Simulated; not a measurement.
# CaPb3: stress in a strained cell, part 2 of 2

Aim: deform CaPb3 (equal xx and yy strain of +1 %) and compute stress, forces and field gradients with LAPW, PAW and all-electron datasets made for the crystal.

DFT LDA; a database cell (COD). «Crystal datasets» are all-electron PAW datasets made for this crystal. The steps go on from the part before.

## Step 4: PAW with frozen cores

File input.yaml:

```yaml
crystal:
  lattice:
    - [4.93991, 0.0, 0.0]
    - [0.0, 4.93991, 0.0]
    - [0.0, 0.0, 4.891]
  atoms:
    - { symbol: Ca, position: [0.0, 0.0, 0.0] }
    - { symbol: Pb, position: [0.0, 0.5, 0.5] }
    - { symbol: Pb, position: [0.5, 0.0, 0.5] }
    - { symbol: Pb, position: [0.5, 0.5, 0.0] }
kpoints:
  mp_grid: { grid: [7, 7, 7] }
scf:
  occupations: { method: fermi_dirac, width: 0.03 }
hamiltonian:
  xc: lda
  pseudopotentials: { kind: paw }
output:
  forces: true
  stress: true
  eigenvalues: true
  efg: { contact_densities: true }
  write_density: true
  write_potential: true
  elf: true
  volumetric_format: npy
```

Run with:

```bash
$ dft run input.yaml --threads 1 --pin off --max-ram 4096MiB --backend cpu --events-out ev --progress --plain --runs-dir out
```

Output:

```text
Pb: output.efg is read without spin–orbit coupling, which moves field gradients at and beside such atoms by some per cent and up to a factor of two; PAW files take it under magnetization.noncollinear and magnetization.spin_orbit
Engine: dft
Pseudopotentials: kind: paw
Pseudopotential: Ca, paw, valence charge 10, recommended cutoff 420 eV (normal)
Pseudopotential: Pb, paw, valence charge 14, recommended cutoff 420 eV (normal)
Functional definition: SPW92
  exchange = slater_x
  correlation = pw_c
Crystal: 4 atoms, lattice volume = 119.354 Å³
Basis set: ecut = 420 eV, 2341 PW (Γ)
Bands: 32, of which v1, the nominal top of the filled ones, is band 26 counted from 1 (25 counted from 0)
Symmetry: 16 space group operations
Space group: P4/mmm (ITA 123), of the structure as read, at distance tolerance 4.9e-5 Å
k-points: 40 of 343
Non-local potential: Ca, projectors of the file, l = 0: 3, l = 1: 2, l = 2: 2
Non-local potential: Pb, projectors of the file, l = 0: 2, l = 1: 2, l = 2: 2, l = 3: 2
PAW form: soft (Blöchl's): semilocal exchange-correlation on the pseudo side does not see the compensation charge
PAW frozen core: Ca, regenerated for the run's functional, and the local potential with it (the file was generated under x = pbe(κ = 0.804, μ = 0.2195149727645171), c = pbe(β = 0.06672455060314922))
PAW frozen core: Pb, regenerated for the run's functional, and the local potential with it (the file was generated under x = pbe(κ = 0.804, μ = 0.2195149727645171), c = pbe(β = 0.06672455060314922))
PAW one-centre angular grid: Ca, 110 points (default); XC on 64 Gauss nodes
PAW one-centre angular grid: Pb, 590 points (default); XC on 64 Gauss nodes
Initial density: superposition of atomic densities (neutral atoms: chi_scale 0, normalization atom), corrected by the library's trained network
Initial wavefunctions: pseudopotential atomic-orbital guess
Functional: x = slater, c = lda
SCF iter   1: F=—  HF=-36581.143776 eV  |F-HF|=—  |Δ(HF+E_count)|=         —  Δρ=5.38e-3  dr2=3.08e-2  ethr=1.77e-3  ⟨swp⟩=10.7  Hψ=7369  notcnv=0
preconditioner: auto → Kerker (q_TF=auto, 2.375 Å⁻¹)  [metal: Δε(μ)=0.021 eV  Ē_g=16.258 eV  σ=0.030 eV  W_gap=0.18  n_scr=26 (ndim 8)  ℏωp=24.0 eV  f_vac=0.000  D(μ)=2.22/eV (n_scr^D=18)]
SCF iter   2: F=—  HF=-36581.138867 eV  |F-HF|=—  |Δ(HF+E_count)|=   4.91e-3  Δρ=2.83e-3  dr2=9.46e-3  ethr=5.93e-5  ⟨swp⟩=2.7  Hψ=1842  notcnv=0  defer=34
SCF iter   3: F=—  HF=-36581.135980 eV  |F-HF|=—  |Δ(HF+E_count)|=   2.89e-3  Δρ=3.48e-4  dr2=4.77e-4  ethr=1.82e-5  ⟨swp⟩=3.4  Hψ=2501  notcnv=0  defer=34
SCF iter   4: F=—  HF=-36581.135842 eV  |F-HF|=—  |Δ(HF+E_count)|=   1.38e-4  Δρ=7.63e-5  dr2=1.95e-5  ethr=9.17e-7  ⟨swp⟩=2.0  Hψ=1533  notcnv=0  defer=34
SCF iter   5: F=—  HF=-36581.135836 eV  |F-HF|=—  |Δ(HF+E_count)|=   5.77e-6  Δρ=2.82e-5  dr2=2.75e-6  ethr=3.74e-8  ⟨swp⟩=2.0  Hψ=1525  notcnv=0  defer=34
SCF iter   6: F=—  HF=-36581.135836 eV  |F-HF|=—  |Δ(HF+E_count)|=   4.12e-7  Δρ=8.84e-6  dr2=2.02e-7  ethr=5.29e-9  ⟨swp⟩=2.0  Hψ=1445  notcnv=0  defer=34
SCF iter   7: F=-36581.135836 eV  HF=-36581.135836 eV  |F-HF|=2.90e-9  |Δ(HF+E_count)|=   3.39e-8  Δρ=3.44e-6  dr2=1.07e-8  ethr=1.92e-10  ⟨swp⟩=13.4  Hψ=9269  notcnv=0
SCF 1 converged in 7 iterations: F = -36581.135836 eV  dr2 = 1.07e-8
SCF converged after 7 iterations
Free energy (F): -36581.135836 eV
Harris-Foulkes:  -36581.135836 eV  (|F-HF|=2.90e-9)
Internal energy: -36581.128965 eV  (E = F + TS)
E sigma→0 (E₀):  -36581.132400 eV
Entropy (-TS):   -0.006871 eV (-1.718 meV/atom)
Fermi energy:    9.961521 eV
--- Per-component energies (eV) ---
  E_band       = -268.433198
  E_kinetic    = 1148.530012
  E_local      = -3839.353325  (includes V_loc(G=0)·N_el)
  E_nonlocal   = 1127.604248
  E_hartree    = 1473.043023
  E_xc         = -792.731369
  E_vxc        = -570.898002  (∫ρ·V_xc dr)
  E_paw        = -31126.439455  (= ΣΔE_a)
  E_vpaw       = -1080.400238  (= ΣTr[D̂ρ^β])
  E_aug_tail   = 0.000131  (compensation charges beyond the density's cutoff)
  E_ewald      = -4571.832255
  E_core_change = 0.050025  (= ΣΔE_core)
  E_smearing   = -0.006871  (= −TS)
  E_closure    = 0.000000  (closes the sum)
  Σ components = -36581.135836   (vs F -36581.135836, Δ=0.00e0)
--- Forces (eV/Å), atoms counted from 1 ---
  atom   1  Ca     0.00000000     0.00000000     0.00000000
  atom   2  Pb     0.00000000     0.00000000     0.00000000
  atom   3  Pb     0.00000000     0.00000000     0.00000000
  atom   4  Pb     0.00000000     0.00000000     0.00000000
  max |Σ_I F_I| component: 3.35e-28 eV/Å
--- Stress (GPa, compression-positive) ---
       -3.139470       0.000000       0.000000
        0.000000      -3.139470       0.000000
        0.000000       0.000000      -2.899235
  P = ⅓ Tr σ = -3.0594 GPa (-30.594 kbar)
--- PAW observables at the nuclei: V_zz in 10²¹ V/m², potentials from the cell's mean, atoms counted from 1 ---
  atom   1  Ca V_zz =    -0.029847   η = 0.0000   by run symmetry: allowed
            electrostatic potential = -2218.439033 V   contact ρ = 40969.236949 e/Å³
  atom   2  Pb V_zz =   +24.694764   η = 0.0125   by run symmetry: allowed
            electrostatic potential = -17480.309440 V   contact ρ = 16468992.114384 e/Å³
  atom   3  Pb V_zz =   +24.694764   η = 0.0125   by run symmetry: allowed
            electrostatic potential = -17480.309440 V   contact ρ = 16468992.114384 e/Å³
  atom   4  Pb V_zz =   +23.160389   η = 0.0000   by run symmetry: allowed
            electrostatic potential = -17480.312735 V   contact ρ = 16468994.397497 e/Å³
--- Band table (eV; the first three rows and the last of 40) ---
  k-point 0: bands = ["-31.2333", "-12.4970", "-12.4970", "-12.4950", "-7.0407", "-7.0407", "-7.0338", "-7.0199", "-6.8887", "-6.8858", "-6.7952", "-6.7952", "-6.7898", "-6.7398", "-6.7320", "-6.6259", "-6.6082", "-6.5997", "-6.5997", "-1.1671", "3.1168", "3.1970", "7.3817", "7.3817", "7.4638", "11.7309", "12.0505", "12.0505", "12.0652", "12.3109", "12.3792", "12.5244"]
  k-point 1: bands = ["-31.2332", "-12.4975", "-12.4973", "-12.4973", "-7.0304", "-7.0212", "-7.0212", "-7.0061", "-6.8830", "-6.8763", "-6.7945", "-6.7945", "-6.7932", "-6.7428", "-6.7395", "-6.6363", "-6.6226", "-6.6226", "-6.6082", "-1.0444", "2.7864", "3.1525", "7.4924", "7.4924", "7.7945", "10.8725", "11.3809", "11.3809", "12.1137", "12.3832", "12.5343", "13.3028"]
  k-point 2: bands = ["-31.2331", "-12.5031", "-12.4980", "-12.4980", "-7.0224", "-6.9698", "-6.9661", "-6.9661", "-6.8763", "-6.8429", "-6.8013", "-6.7935", "-6.7935", "-6.7728", "-6.7389", "-6.6847", "-6.6847", "-6.6649", "-6.6082", "-0.6893", "1.9162", "3.2377", "7.7863", "7.7863", "8.4799", "9.8461", "10.6393", "10.6393", "11.9402", "12.5571", "12.9137", "13.2745"]
  k-point 39: bands = ["-31.2327", "-12.5036", "-12.5031", "-12.5022", "-6.9509", "-6.9384", "-6.9346", "-6.9228", "-6.9095", "-6.9046", "-6.8932", "-6.7806", "-6.7670", "-6.7668", "-6.7622", "-6.7566", "-6.6429", "-6.6409", "-6.6268", "1.4325", "1.7307", "1.7386", "5.9939", "6.9082", "6.9427", "6.9625", "11.4616", "13.0512", "13.0816", "13.2354", "13.2359", "13.4200"]
```

It took 17 s on 1 thread of Arm Neoverse V1, shared host; peak memory 0.48 GiB.

Result: pressure -3.06 GPa; no gap; Vzz Ca1 -0.03 (η = 0.00), Pb2 24.69 (η = 0.01), Pb4 23.16 (η = 0.00) (10²¹ V/m²).

Density in a lattice plane of the grid's cell (edges 4.94 and 4.89 Å, at 0.000 of the third edge), which holds Ca and Pb.

Values in e/Å³, 12 rows by 12 columns:
```
4.84 2.95 0.60 0.10 0.06 0.06 0.06 0.06 0.06 0.10 0.60 2.95
1.05 0.62 0.17 0.08 0.08 0.10 0.11 0.10 0.08 0.08 0.17 0.62
0.12 0.10 0.08 0.10 0.16 0.26 0.32 0.26 0.16 0.10 0.08 0.10
0.05 0.06 0.08 0.16 0.41 1.01 1.49 1.01 0.41 0.16 0.08 0.06
0.05 0.06 0.10 0.25 0.99 3.51 5.69 3.51 0.99 0.25 0.10 0.06
0.05 0.06 0.11 0.31 1.45 5.64 9.61 5.64 1.45 0.31 0.11 0.06
0.05 0.06 0.10 0.25 0.99 3.51 5.69 3.51 0.99 0.25 0.10 0.06
0.05 0.06 0.08 0.16 0.41 1.01 1.49 1.01 0.41 0.16 0.08 0.06
0.12 0.10 0.08 0.10 0.16 0.26 0.32 0.26 0.16 0.10 0.08 0.10
1.05 0.62 0.17 0.08 0.08 0.10 0.11 0.10 0.08 0.08 0.17 0.62
4.84 2.95 0.60 0.10 0.06 0.06 0.06 0.06 0.06 0.10 0.60 2.95
6.96 4.79 1.01 0.12 0.05 0.05 0.05 0.05 0.05 0.12 1.01 4.79
```
Columns run along the first of these edges and rows up along the second, over one cell in 12 and 12 even steps from the bottom left corner. Atoms in the plane (fractional): Ca at (0.00, 0.00), Pb at (0.50, 0.50).

ELF in the same plane.

Ten even steps from ' ' (0.00) to '@' (0.86):
```
@@@@@@@@##--    ......::::::......    --##@@@@@@
@@@@@@%%++..    ..::::::::::::::..    ..++%%@@@@
@@@@%%++::    ..::--------------::..    ::++%%@@
++==--..    ..::--==============--::..    ..--==
..        ..--======================--..        
      ..::--==========================--::..    
......::--==============--==============--::....
....::::--==========::......::==========--::::..
..::::----========--..      ..--========----::::
..::::----========::          ::========----::::
..::::----========--..      ..--========----::::
....::::--==========::......::==========--::::..
......::--==============--==============--::....
      ..::--==========================--::..    
..        ..--======================--..        
++==--..    ..::--==============--::..    ..--==
@@@@%%++::    ..::--------------::..    ::++%%@@
@@@@@@%%++..    ..::::::::::::::..    ..++%%@@@@
@@@@@@@@##--    ......::::::......    --##@@@@@@
%%@@@@@@%%==      ..............      ==%%@@@@@@
```
Columns run along the first of these edges and rows up along the second, over one cell in 24 and 20 even steps from the bottom left corner. Atoms in the plane (fractional): Ca at (0.00, 0.00), Pb at (0.50, 0.50).

Both are smooth fields of the valence electrons: close to the nuclei they are not physical.

## Step 5: Datasets made for this crystal

input.yaml: that of step 4 with these lines changed.

```diff
@@ -16,3 +16,3 @@
   xc: lda
-  pseudopotentials: { kind: paw }
+  pseudopotentials: { kind: all_electron, datasets: crystal }
 output:
@@ -22,5 +22 @@
   efg: { contact_densities: true }
-  write_density: true
-  write_potential: true
-  elf: true
-  volumetric_format: npy
```

Run with:

```bash
$ dft run input.yaml --threads 1 --pin off --max-ram 4096MiB --backend cpu --events-out ev --progress --plain --runs-dir out
```

Output:

```text
hamiltonian.pseudopotentials.datasets: crystal makes datasets for this crystal and solves the spheres of its atoms anew in each pass: cutoff 260.0 eV, the density's 1040.0 eV; for an error of 0.50 meV an atom under PBE, 2.0 meV for the cell; an energy difference from a run of another recipe may be off by several times the error for the cell, under r2SCAN by more, where some 0.1 meV an atom stays at smaller errors; Ca in spheres of 1.376 Å, 10 of its electrons in bands; Pb in spheres of 1.376 Å, 14 of its electrons in bands
Pb: output.efg is read without spin–orbit coupling, which moves field gradients at and beside such atoms by some per cent and up to a factor of two; PAW files take it under magnetization.noncollinear and magnetization.spin_orbit
[... 2 set-up lines as earlier in the session ...]
Pseudopotential: Ca, paw, valence charge 10, recommended cutoff 260 eV (normal), Koelling and Harmon's equation, gaussian nucleus
Pseudopotential: Pb, paw, valence charge 14, recommended cutoff 260 eV (normal), Koelling and Harmon's equation, gaussian nucleus
[... 3 set-up lines as earlier in the session ...]
Crystal: 4 atoms, lattice volume = 119.354 Å³
Basis set: ecut = 260 eV, 1157 PW (Γ)
Bands: 32, of which v1, the nominal top of the filled ones, is band 26 counted from 1 (25 counted from 0)
[... 2 set-up lines as earlier in the session ...]
k-points: 40 of 343
Non-local potential: Ca, projectors of the file, l = 0: 2, l = 1: 2, l = 2: 2
Non-local potential: Pb, projectors of the file, l = 0: 1, l = 1: 1, l = 2: 2
[... 1 set-up line as earlier in the session ...]
PAW one-centre angular grid: Ca, 110 points (default); XC on its mesh's 1969 points in the sphere
PAW one-centre angular grid: Pb, 590 points (default); XC on its mesh's 1809 points in the sphere
Initial density: superposition of atomic densities (neutral atoms: chi_scale 0, normalization atom)
[... 2 set-up lines as earlier in the session ...]
iter 1 solved again at ethr=7.39e-4 eV; its pass at ethr=1.00e-1 eV (dr2=3.85e-1 eV) is discarded
SCF iter   1: F=—  HF=-1721760.236261 eV  |F-HF|=—  |Δ(HF+E_count)|=         —  Δρ=1.46e-2  dr2=3.61e-1  ethr=7.39e-4  ⟨swp⟩=5.4  Hψ=6873  notcnv=0
preconditioner: auto → Kerker (q_TF=auto, 2.375 Å⁻¹)  [metal: Δε(μ)=0.084 eV  Ē_g=15.863 eV  σ=0.030 eV  W_gap=0.48  n_scr=26 (ndim 8)  ℏωp=24.0 eV  f_vac=0.000  D(μ)=2.26/eV (n_scr^D=18)]
SCF iter   2: F=—  HF=-1721760.142642 eV  |F-HF|=—  |Δ(HF+E_count)|=   9.36e-2  Δρ=8.98e-3  dr2=1.47e-1  ethr=6.94e-4  ⟨swp⟩=3.1  Hψ=2630  notcnv=0  defer=7
preconditioner: auto → Resta (q_TF=auto, 2.375 Å⁻¹)  ε∞=3.3  [insulator: Δε(μ)=0.088 eV  Ē_g=15.962 eV  σ=0.030 eV  W_gap=0.50  n_scr=26 (ndim 8)  ℏωp=24.0 eV  f_vac=0.000  D(μ)=2.25/eV (n_scr^D=18)  ε∞_Penn≈3.3]
iter 3 solved again at ethr=4.05e-6 eV; its pass at ethr=2.83e-4 eV (dr2=2.10e-3 eV) is discarded
SCF iter   3: F=—  HF=-1721760.064171 eV  |F-HF|=—  |Δ(HF+E_count)|=   7.85e-2  Δρ=1.19e-3  dr2=1.89e-3  ethr=4.05e-6  ⟨swp⟩=3.1  Hψ=5824  notcnv=0  defer=3
eigensolver tolerance schedule: the retry pair's looser diagonalisation over-reported the residual by 0.11 of it (diagonalisation noise at 0.11 of the residual, at the tolerance the schedule requests for it); recorded, not acted on — ethr = c·dr2/N_el stays at c = 1.0e-1
SCF iter   4: F=—  HF=-1721760.064526 eV  |F-HF|=—  |Δ(HF+E_count)|=   3.55e-4  Δρ=6.37e-4  dr2=4.30e-4  ethr=3.64e-6  ⟨swp⟩=3.3  Hψ=3082  notcnv=0  defer=7
SCF iter   5: F=—  HF=-1721760.064840 eV  |F-HF|=—  |Δ(HF+E_count)|=   3.15e-4  Δρ=1.29e-4  dr2=1.64e-5  ethr=8.27e-7  ⟨swp⟩=3.1  Hψ=3628  notcnv=0  defer=2
SCF iter   6: F=—  HF=-1721760.064841 eV  |F-HF|=—  |Δ(HF+E_count)|=   8.09e-7  Δρ=2.63e-5  dr2=7.89e-7  ethr=3.16e-8  ⟨swp⟩=3.5  Hψ=2829  notcnv=0  defer=2
SCF iter   7: F=—  HF=-1721760.064840 eV  |F-HF|=—  |Δ(HF+E_count)|=   5.94e-7  Δρ=1.46e-5  dr2=2.33e-7  ethr=1.52e-9  ⟨swp⟩=3.8  Hψ=2870  notcnv=0  defer=1
SCF iter   8: F=-1721760.064840 eV  HF=-1721760.064840 eV  |F-HF|=2.33e-9  |Δ(HF+E_count)|=   7.61e-8  Δρ=2.18e-6  dr2=9.19e-9  ethr=4.49e-10  ⟨swp⟩=3.7  Hψ=2729  notcnv=0
SCF 1 converged in 8 iterations: F = -1721760.064841 eV  dr2 = 9.19e-9
  Residual-converged pass: ⟨swp⟩=3.5  Hψ=2582  notcnv=0  max |occ|·‖R‖ = 6.6e-6 eV (tolerance 6.7e-6 eV)  dr2=9.27e-9  dr2_onsite=1.70e-9  max |Δocc| = 6.8e-10
SCF converged after 8 iterations
Free energy (F): -1721760.064841 eV
Harris-Foulkes:  -1721760.064841 eV  (|F-HF|=2.33e-9)
Internal energy: -1721760.057934 eV  (E = F + TS)
E sigma→0 (E₀):  -1721760.061387 eV
Entropy (-TS):   -0.006907 eV (-1.727 meV/atom)
Past the cutoff: the bands carry plane waves up to 1.75 times it, of which those up to 1.5 times it add -0.000350 eV an atom, each by itself; the spheres take 0.000622 eV an atom off the energy for waves past 1.75 times it
By the cutoff:   a pressure is off by up to 0.008 GPa (1.2 times the spheres' own share and the shells' term, over an atom's volume, and 0.004 GPa: a bound that held against runs at twice the plane waves)
Past the cutoffs: a stress includes 0.0003 GPa for waves and charges beyond them, in addition to the slope of what the spheres take
In the spheres:  the bands' charges fall short by 1.4e-6 e at most (sound up to 1e-3)
Fermi energy:    13.646808 eV
--- Per-component energies (eV) ---
  The terms above E_closure are by the made datasets' own strengths, without shells solved beside the bands.
--- Forces (eV/Å), atoms counted from 1 ---
  atom   1  Ca     0.00000000     0.00000000     0.00000000
  atom   2  Pb     0.00000000     0.00000000     0.00000000
  atom   3  Pb     0.00000000     0.00000000     0.00000000
  atom   4  Pb     0.00000000     0.00000000     0.00000000
  max |Σ_I F_I| component: 7.12e-29 eV/Å
--- Stress (GPa, compression-positive) ---
       -3.138833       0.000000       0.000000
        0.000000      -3.138833       0.000000
        0.000000       0.000000      -2.900234
  P = ⅓ Tr σ = -3.0593 GPa (-30.593 kbar)
--- PAW observables at the nuclei: V_zz in 10²¹ V/m², potentials from the cell's mean, atoms counted from 1 ---
  atom   1  Ca V_zz =    -0.029970   η = 0.0000   by run symmetry: allowed
            electrostatic potential = -2215.403841 V   contact ρ = 41012.847988 e/Å³
  atom   2  Pb V_zz =   +24.570678   η = 0.0134   by run symmetry: allowed
            electrostatic potential = -17473.571535 V   contact ρ = 16457211.836617 e/Å³
  atom   3  Pb V_zz =   +24.570678   η = 0.0134   by run symmetry: allowed
            electrostatic potential = -17473.571535 V   contact ρ = 16457211.836649 e/Å³
  atom   4  Pb V_zz =   +23.050934   η = 0.0000   by run symmetry: allowed
            electrostatic potential = -17473.574286 V   contact ρ = 16457214.112216 e/Å³
--- Band table (eV; the first three rows and the last of 40) ---
  k-point 0: bands = ["-27.5398", "-8.8005", "-8.8005", "-8.7986", "-3.3543", "-3.3543", "-3.3474", "-3.3321", "-3.2047", "-3.2018", "-3.1108", "-3.1108", "-3.1054", "-3.0519", "-3.0441", "-2.9418", "-2.9212", "-2.9127", "-2.9127", "2.5179", "6.8037", "6.8839", "11.0666", "11.0666", "11.1487", "15.4177", "15.7345", "15.7345", "15.7491"]
  k-point 1: bands = ["-27.5397", "-8.8011", "-8.8008", "-8.8008", "-3.3440", "-3.3348", "-3.3348", "-3.3183", "-3.1990", "-3.1922", "-3.1101", "-3.1101", "-3.1089", "-3.0549", "-3.0515", "-2.9522", "-2.9357", "-2.9357", "-2.9212", "2.6406", "6.4730", "6.8395", "11.1772", "11.1772", "11.4798", "14.5573", "15.0654", "15.0654", "15.8006"]
  k-point 2: bands = ["-27.5396", "-8.8067", "-8.8015", "-8.8015", "-3.3359", "-3.2819", "-3.2797", "-3.2797", "-3.1922", "-3.1588", "-3.1170", "-3.1091", "-3.1091", "-3.0849", "-3.0509", "-2.9978", "-2.9978", "-2.9808", "-2.9212", "2.9958", "5.6021", "6.9247", "11.4710", "11.4710", "12.1662", "13.5305", "14.3239", "14.3239", "15.6269"]
  k-point 39: bands = ["-27.5392", "-8.8071", "-8.8066", "-8.8058", "-3.2639", "-3.2515", "-3.2476", "-3.2386", "-3.2241", "-3.2193", "-3.2079", "-3.0930", "-3.0797", "-3.0794", "-3.0774", "-3.0724", "-2.9573", "-2.9553", "-2.9412", "5.1183", "5.4167", "5.4246", "9.6791", "10.5932", "10.6277", "10.6475", "15.1474", "16.7383", "16.7688"]
```

Wall time 21 s (1 thread of Arm Neoverse V1, shared host); peak memory 0.6 GiB.

In short: pressure -3.06 GPa; no gap; Vzz Ca1 -0.03 (η = 0.00), Pb2 24.57 (η = 0.01), Pb4 23.05 (η = 0.00) (10²¹ V/m²).

## Step 6: Side by side

Stress (GPa, compression positive):

| method | xx | yy | zz | yz | xz | xy |
| --- | --- | --- | --- | --- | --- | --- |
| LAPW | -3.14 | -3.14 | -2.90 | 0.00 | 0.00 | 0.00 |
| PAW | -3.14 | -3.14 | -2.90 | 0.00 | 0.00 | 0.00 |
| crystal datasets | -3.14 | -3.14 | -2.90 | 0.00 | 0.00 | 0.00 |

```
          method  pressure (GPa)  Vzz Ca1 (10²¹ V/m²)  Vzz Pb2 (10²¹ V/m²)  Vzz Pb4 (10²¹ V/m²)  SCF cycles, by the record's count
            LAPW           -3.06                    –                    –                    –                                 12
             PAW           -3.06                -0.03                24.69                23.16                                  7
crystal datasets           -3.06                -0.03                24.57                23.05                                  8
```

## Step 7: Outcome

The summary covers parts 1 to 2.

| quantity | value |
| --- | --- |
| pressure | LAPW -3.06, PAW -3.06, crystal datasets -3.06 GPa |
| largest shear or deviatoric stress (LAPW) | 0.16 GPa |

The largest part of the stress beyond the pressure is 0.16 GPa in size, in the zz component; the atoms are carried along and not relaxed. No run of the undeformed cell stands beside it, so pressure and stress hold what the given cell had before the change, as far as its symmetry allows. PAW: stress within 0.01 GPa of LAPW. Crystal datasets: stress within 0.01 GPa of LAPW. Spin-orbit coupling is left out, though the cell holds Pb; in elements this heavy it can shift bands and gaps by tenths of an eV.
